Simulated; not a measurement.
Set up this calculation, as the native input.

* Task: relaxation of cell and atoms
* Functional: r2SCAN
* Potentials or basis: built-in PAW
* Cutoff: 500 eV (not typed: the program's choice for these potentials)
* k mesh: 7 × 7 × 7
* Occupations: fermi-dirac, width 0.05 eV
* Spin: no spin polarisation
* Target pressure: 2 GPa
* Target pressure (GPa): 2

Crystal: ScTlTe2.

```
CELL_PARAMETERS angstrom
2.13690 1.23374 8.07317
-2.13690 1.23374 8.07317
0.00000 -2.46748 8.07317
ATOMIC_POSITIONS crystal
Tl 0.50000 0.50000 0.50000
Te 0.26552 0.26552 0.26552
Te 0.73448 0.73448 0.73448
Sc 0.00000 0.00000 0.00000
```

The cell comes from a database or a generator and needn't be the stable form of this composition.

The input as run:

input.yaml

```yaml
crystal:
  lattice:
    - [2.1369024629, 1.2337412122, 8.073167017]
    - [-2.1369024629, 1.2337412122, 8.073167017]
    - [0.0, -2.4674824244, 8.073167017]
  atoms:
    - { symbol: Tl, position: [0.5, 0.5, 0.5] }
    - { symbol: Te, position: [0.26551504, 0.26551504, 0.26551504] }
    - { symbol: Te, position: [0.73448496, 0.73448496, 0.73448496] }
    - { symbol: Sc, position: [0.0, 0.0, 0.0] }
hamiltonian:
  xc: r2scan
  pseudopotentials: { kind: paw }
kpoints:
  mp_grid: { grid: [7, 7, 7] }
scf:
  occupations: { method: fermi_dirac, width: 0.05 }
output:
  forces: true
  stress: true
  eigenvalues: true
  write_density: true
  write_potential: true
  elf: true
  volumetric_format: npy
relax:
  f_tol: 0.01
  max_steps: 40
  cell: { stress_tol: 0.05, p_target: 2.0 }
```

Potentials or basis: built-in PAW.

The run is started by

```sh
$ dft run input.yaml --threads 2 --pin off --max-ram 5632MiB --backend cpu --events-out ev --progress --plain --runs-dir out
```

Results of the run:

- Relaxed volume: 30.36 Å³/atom
- Relaxed cell: a = 8.337 Å, b = 8.337 Å, c = 8.337 Å, α = 29.13°, β = 29.13°, γ = 29.13°
- Space group after relaxing (to 0.05 Å): R-3m (No. 166)
- Energy change on relaxing (the enthalpy is what falls): +8.5 meV/atom
- Ionic steps: 5
- Pressure after relaxing: 2.0 GPa
- Band gap on the k mesh: 0.21 eV, indirect (least direct gap 0.65 eV)

Caveat: odd divisions of the mesh miss points on the zone boundary, where band edges often lie, so the gap on the mesh can be too wide; the plane-wave basis is chosen anew once the cell has moved, so the energies of steps on either side of that aren't comparable; spin-orbit coupling is left out, which as a rule narrows the gap of such compounds by several tenths of an eV; the PAW data sets come from PBE, with cores solved anew for the run's functional, which leaves a small shift of forces and pressure.

Run time: 82 s on 2 threads of Arm Neoverse V1, on a shared host, peak memory 0.82 GiB.
